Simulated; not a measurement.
# RbBr (Fm-3m): relaxation of the ions, by script

Where do the atoms of RbBr (Fm-3m) settle in the given cell? Aim: a relaxation of the ions, for RbBr (Fm-3m), run from a script.

All numbers are computed with an electronic-structure code, driven from Python. Level of theory: DFT PBE, plane waves, PAW.

### 1 The system

It takes space group Fm-3m (No. 225, cubic). Conventional cell: a = 6.854 Å, b = 6.854 Å, c = 6.854 Å, α = 90.00°, β = 90.00°, γ = 90.00°. Around Rb (site symmetry m-3m) lie 6 Br at 3.43 Å. Br (site symmetry m-3m) is surrounded by 6 Rb at 3.43 Å.

The script holds or builds the structure itself.

### 2 The code

Contents of relax_rbbr.py:

```python
# -*- coding: utf-8 -*-
from dataclasses import dataclass
import json

import dft as az
import matplotlib.pyplot as plt
import numpy as np


@dataclass
class RunConfig:
    filling: str = "fixed"
    mesh: tuple[int, ...] = (4, 4, 4)
    functional: str = "pbe"
    force_tol: float = 0.02


opts = RunConfig()


def main():
    rbbr = (
        az.Lattice.of((0.0, 3.427, 3.427), (3.427, 0.0, 3.427), (3.427, 3.427, 0.0))
        .atom("Rb", (0.0, 0.0, 0.0))
        .atom("Br", (0.5, 0.5, 0.5))
    )

    calc = (
        rbbr.move(1, to=(0.495623, 0.513131, 0.495623)).calculation()
        .basis(16 * az.Ha)
        .occupations(opts.filling)
        .kpoints(mesh=opts.mesh)
        .functional(opts.functional)
        .relax(force_tolerance=opts.force_tol, max_steps=60)
    )
    result = calc.run(threads=1, events_out="rbbr.ndjson")
    with open("rbbr.ndjson") as stream:
        events = [json.loads(line) for line in stream]
    steps = [e["data"] for e in events if e["event"] == "relax_step"]
    report = result.report
    print("step   energy (eV)     max force (eV/A)  SCF")
    for s in steps:
        print(f"{s['step']:4d} {s['lagrangian_ev']:15.5f} {s['allowed_force_max_ev_ang']:12.4f} {s['n_scf']:5d}")

    first, last = steps[0], steps[-1]
    symbols = [site.symbol for site in result.lattice.sites]
    print(f"energy gained {first['lagrangian_ev'] - last['lagrangian_ev']:.4f} eV in {len(steps) - 1} steps")

    print("relaxed fractional positions")
    for site in result.lattice.sites:
        print(f"  {site.symbol:2s}", " ".join(f"{v % 1:8.5f}" for v in np.round(site.position_frac, 5)))

    fig, (top, bottom) = plt.subplots(2, 1, sharex=True, figsize=(4.5, 4))
    top.plot([s["lagrangian_ev"] - last["lagrangian_ev"] for s in steps], "o-")
    top.set_ylabel("E - E(final) (eV)")
    bottom.semilogy([max(s["allowed_force_max_ev_ang"], 1e-6) for s in steps], "s-")
    bottom.set(xlabel="step", ylabel="largest force (eV/A)")
    fig.tight_layout()
    fig.savefig("relax.png", dpi=100)

    energy = report["free_energy_ev"]
    print("RbBr: {:.6f} eV = {:.6f} Ry = {:.6f} Ha".format(energy, energy / 13.605693, energy / 27.211386))
    print("Fermi level {:.4f} eV, {} k-points, {} symmetry operations".format(report["fermi_energy_ev"], report["n_kpoints"], report["n_symmetry_ops"]))


if __name__ == "__main__":
    main()
```

### 3 The input behind the calls

The engine receives this input:

```yaml
crystal:
  lattice:
    - [0.0, 3.427, 3.427]
    - [3.427, 0.0, 3.427]
    - [3.427, 3.427, 0.0]
  atoms:
    - { symbol: Rb, position: [0.0, 0.0, 0.0] }
    - { symbol: Br, position: [0.495623, 0.513131, 0.495623] }
basis:
  ecutwfc: 435.382179935808
kpoints:
  mp_grid:
    grid: [4, 4, 4]
hamiltonian:
  xc: pbe
scf:
  occupations:
    method: fixed
relax:
  f_tol: 0.02
  max_steps: 60
```

### 4 Launch

Started as:

```sh
python relax_rbbr.py
```

Output:

```text
step   energy (eV)     max force (eV/A)  SCF
   1     -6054.05156       0.0373     6
   2     -6054.05266       0.0218     4
   3     -6054.05324       0.0008     4
energy gained 0.0017 eV in 2 steps
relaxed fractional positions
  Rb  0.99786  0.00643  0.99786
  Br  0.49777  0.50670  0.49777
RbBr: -6054.053235 eV = -444.964710 Ry = -222.482355 Ha
Fermi level 1.2202 eV, 13 k-points, 6 symmetry operations
```

Run time: 2.8 s. Hardware: 1 thread of Intel Xeon 6975P-C (Granite Rapids), shared host; peak memory 0.44 GiB.

### 5 The run's own record

The report of the run holds:

```csv
item,value
SCF cycles in all,14
k-points solved,13
plane waves,1639
bands,12
valence electrons,16
free energy (eV),-6054.05324
Fermi level (eV),1.220
"lowest empty less highest filled level on the mesh, by band count (eV)",4.365
```

### 6 Path of the relaxation

Step by step:

| step | E - E(step 1) (eV/cell) | largest force component (eV/Å) |
| --- | --- | --- |
| 1 | 0.0000 | 0.0373 |
| 2 | -0.0011 | 0.0218 |
| 3 | -0.0017 | 0.0008 |

Step 1 is the start.

### 7 Results

| quantity | value |
| --- | --- |
| free energy | -6054.0532 eV (-3027.0266 eV/atom) |
| moves of the relaxation | 2 |
| energy gained | 0.8 meV/atom |
| last largest force component | 0.0008 eV/Å |

After 2 moves the largest shift is 0.025 Å. The script had first distorted the structure, so the gain undoes that, in part or whole. What to keep in mind:
- Absolute energies stand on the zero of these potentials, so only differences at equal settings mean something. A total without «per atom» is that of the cell as typed.
- Under fixed occupations the level called the Fermi level is the highest filled one on the SCF mesh; off the mesh a filled band can lie a little above it.
- An absolute Fermi energy rests on an arbitrary zero of the periodic potential and has no direct meaning.
- Energies along a relaxation are free energies, and a last row that repeats the one before re-solves the same geometry more tightly.
- The starting cell is as deposited in a crystallographic database.
